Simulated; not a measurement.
# Cm²⁺ in [Rn] 5f8: an all-electron calculation

Wanted: eigenvalues, radial structure and energy terms of the curium ion Cm2+.

The numbers are computed with a radial shooting solver on a logarithmic mesh, Libxc functionals (scalar-relativistic Kohn-Sham, XLYP, spin-polarised, spherical densities, point nucleus; open shells are filled with parallel spins first), except any that are marked as measured or tabulated.

## (1) The system

| Property | Result |
| --- | --- |
| element | curium (Z = 96) |
| charge | +2 |
| electrons | 94 |
| configuration | [Rn] 5f8 |

Outer shells as boxes (Hund's rule):

Cm²⁺
```
[Rn] core
5f [↑↓][↑ ][↑ ][↑ ][↑ ][↑ ][↑ ]
```

In the logs a row gives level, spin channel, occupation and eigenvalue; Etot, Ekin, Encl (electron-nucleus), Eh (Hartree) and Exc are energies, all in hartree; err is the last residual, it the number of iterations.

## (2) The calculation

Settings of this run:

```text
Z 96
configuration [Rn] 5f8 7s0 6d0 7p0 6f0
relativity scalar-relativistic
functional xlyp
spin polarised
nucleus point
c 137.035999084
```

The program printed:

```text
1s      1   1.0000       -4741.11181777
2s      1   1.0000        -901.53589669
2p      1   3.0000        -736.30509522
3s      1   1.0000        -231.05120852
3p      1   3.0000        -185.69675383
3d      1   5.0000        -149.15506668
4s      1   1.0000         -60.65562007
4p      1   3.0000         -45.88139437
4d      1   5.0000         -31.98787807
4f      1   7.0000         -17.58816260
5s      1   1.0000         -14.09511393
5p      1   3.0000          -9.44556036
5d      1   5.0000          -4.81597811
5f      1   7.0000          -0.65765494
6s      1   1.0000          -2.48434986
6p      1   3.0000          -1.39222857
7s      1   0.0000          -0.57031061
6d      1   0.0000          -0.50095731
7p      1   0.0000          -0.37860938
6f      1   0.0000          -0.15519682
1s      2   1.0000       -4741.11189232
2s      2   1.0000        -901.53525314
2p      2   3.0000        -736.30443917
3s      2   1.0000        -231.02660879
3p      2   3.0000        -185.67079936
3d      2   5.0000        -149.13473358
4s      2   1.0000         -60.63964963
4p      2   3.0000         -45.86826395
4d      2   5.0000         -31.97331859
4f      2   7.0000         -17.56467559
5s      2   1.0000         -14.01754729
5p      2   3.0000          -9.34444358
5d      2   5.0000          -4.69500332
5f      2   1.0000          -0.54210367
6s      2   1.0000          -2.37170605
6p      2   3.0000          -1.31016686
7s      2   0.0000          -0.55372390
6d      2   0.0000          -0.46950758
7p      2   0.0000          -0.36842355
6f      2   0.0000          -0.15155200
Etot -31228.051503056235
Ekin 37520.4359090088
Encl -79736.82585932774
Eh 11501.221613272304
Exc -512.8831660095942
err 1.6058270578023284e-08
it 16
```

## (3) Orbitals and density

From the orbitals of this run (lengths in bohr):

```
  level  occupation  energy (eV)      <r>  outermost maximum (interpolated)  90 % within  nodes
1s down           1      -129012  0.01277                           0.00749       0.0238      0
  1s up           1      -129012  0.01277                           0.00749       0.0238      0
  2s up           1       -24532  0.05362                            0.0451       0.0840      1
2s down           1       -24532  0.05362                            0.0451       0.0840      1
  2p up           3       -20036  0.05065                            0.0391       0.0830      0
2p down           3       -20036  0.05064                            0.0391       0.0830      0
  3s up           1      -6287.2   0.1385                             0.128        0.204      2
3s down           1      -6286.6   0.1385                             0.128        0.204      2
  3p up           3      -5053.1   0.1439                             0.132        0.215      1
3p down           3      -5052.4   0.1439                             0.132        0.215      1
  3d up           5      -4058.7   0.1312                             0.108        0.203      0
3d down           5      -4058.2   0.1312                             0.108        0.203      0
  4s up           1      -1650.5   0.2986                             0.285        0.427      3
4s down           1      -1650.1   0.2986                             0.285        0.427      3
  4p up           3      -1248.5   0.3238                             0.307        0.467      2
4p down           3      -1248.1   0.3238                             0.307        0.467      2
  4d up           5      -870.43   0.3351                             0.309        0.495      1
4d down           5      -870.04   0.3351                             0.309        0.495      1
  4f up           7      -478.60   0.3276                             0.266        0.505      0
4f down           7      -477.96   0.3275                             0.266        0.505      0
  5s up           1      -383.55   0.6135                             0.585        0.865      4
5s down           1      -381.44   0.6121                             0.584        0.863      4
  5p up           3      -257.03   0.6937                             0.653        0.986      3
5p down           3      -254.28   0.6919                             0.652        0.983      3
  5d up           5      -131.05   0.8076                             0.733         1.17      2
5d down           5      -127.76   0.8056                             0.731         1.17      2
  6s up           1      -67.603    1.351                              1.23         1.92      5
6s down           1      -64.537    1.363                              1.24         1.94      5
  6p up           3      -37.884    1.692                              1.49         2.45      4
6p down           3      -35.651    1.725                              1.51         2.51      4
  5f up           7      -17.896    1.258                             0.927         2.04      1
  7s up           0      -15.519    3.378                              3.05         4.79      6
7s down           0      -15.068    3.444                              3.13         4.88      6
5f down           1      -14.751    1.317                             0.927         2.18      1
  6d up           0      -13.632    2.725                              2.20         4.13      3
6d down           0      -12.776    2.854                              2.30         4.33      3
  7p up           0      -10.302    4.313                              3.96         6.11      5
7p down           0      -10.025    4.380                              4.01         6.22      5
```

The radial density on a logarithmic grid:

```
r (bohr)  4πr²ρ (e/bohr)
0.000522           12.24
0.000837           22.54
 0.00134           39.97
 0.00215           66.72
 0.00348           101.8
 0.00557           132.5
 0.00893           139.5
  0.0143           124.2
  0.0230           140.7
  0.0368           189.7
  0.0590           160.4
  0.0954           175.7
   0.153           144.7
   0.245           131.4
   0.393           80.87
   0.630           44.75
    1.01           23.18
    1.62           9.797
    2.62           1.594
    4.20         0.05503
```

Radial Coulomb (F) and exchange (G) integrals, eV:

```
integral  shells   value
      F0  5f, 5f  19.853
      F2  5f, 5f   9.702
      F4  5f, 5f   6.279
      F6  5f, 5f   4.590
      F0  5f, 6p  16.163
      F2  5f, 6p   7.219
      G2  5f, 6p   4.954
      G4  5f, 6p   3.609
      F0  5f, 6s  18.708
      G3  5f, 6s   5.996
```

X-ray form factor f at sin θ/λ (1/Å): 0.05: 93.00, 0.15: 86.15, 0.25: 76.70, 0.4: 64.21, 0.6: 52.38, 1: 37.34, 1.5: 26.10.

## (4) Summary of results

| quantity | value |
| --- | --- |
| total energy | -31228.0515 hartree |
| exchange-correlation share of it | 1.64 % |
| −T/E | 1.2015 |
| highest occupied level | 5f down, -14.751 eV |
| most extended occupied level | 6p down, <r> = 1.72 bohr |
| radius at density 0.001 e/bohr³ | 3.67 bohr |
| maxima of the radial density | 4 |
| ionisation energy, NIST | 20.1 (semi-emp.) eV |

**Reading.** The radial density shows 4 maxima for 6 occupied principal shells; where shells overlap, one shows as a shoulder or not at all. Relativity lifts −T/E to 1.201. The top level binds by 14.751 eV, 73 % of the NIST ionisation energy of 20.1 eV; the potential of a semilocal functional falls off too fast, so its top eigenvalue is too shallow. Open shells are spherical and high-spin; term and fine-structure splittings are not resolved. Spin-orbit splitting is averaged out at the scalar-relativistic level.

The run behind this took 0.34 s of wall time on one thread (processor not recorded).
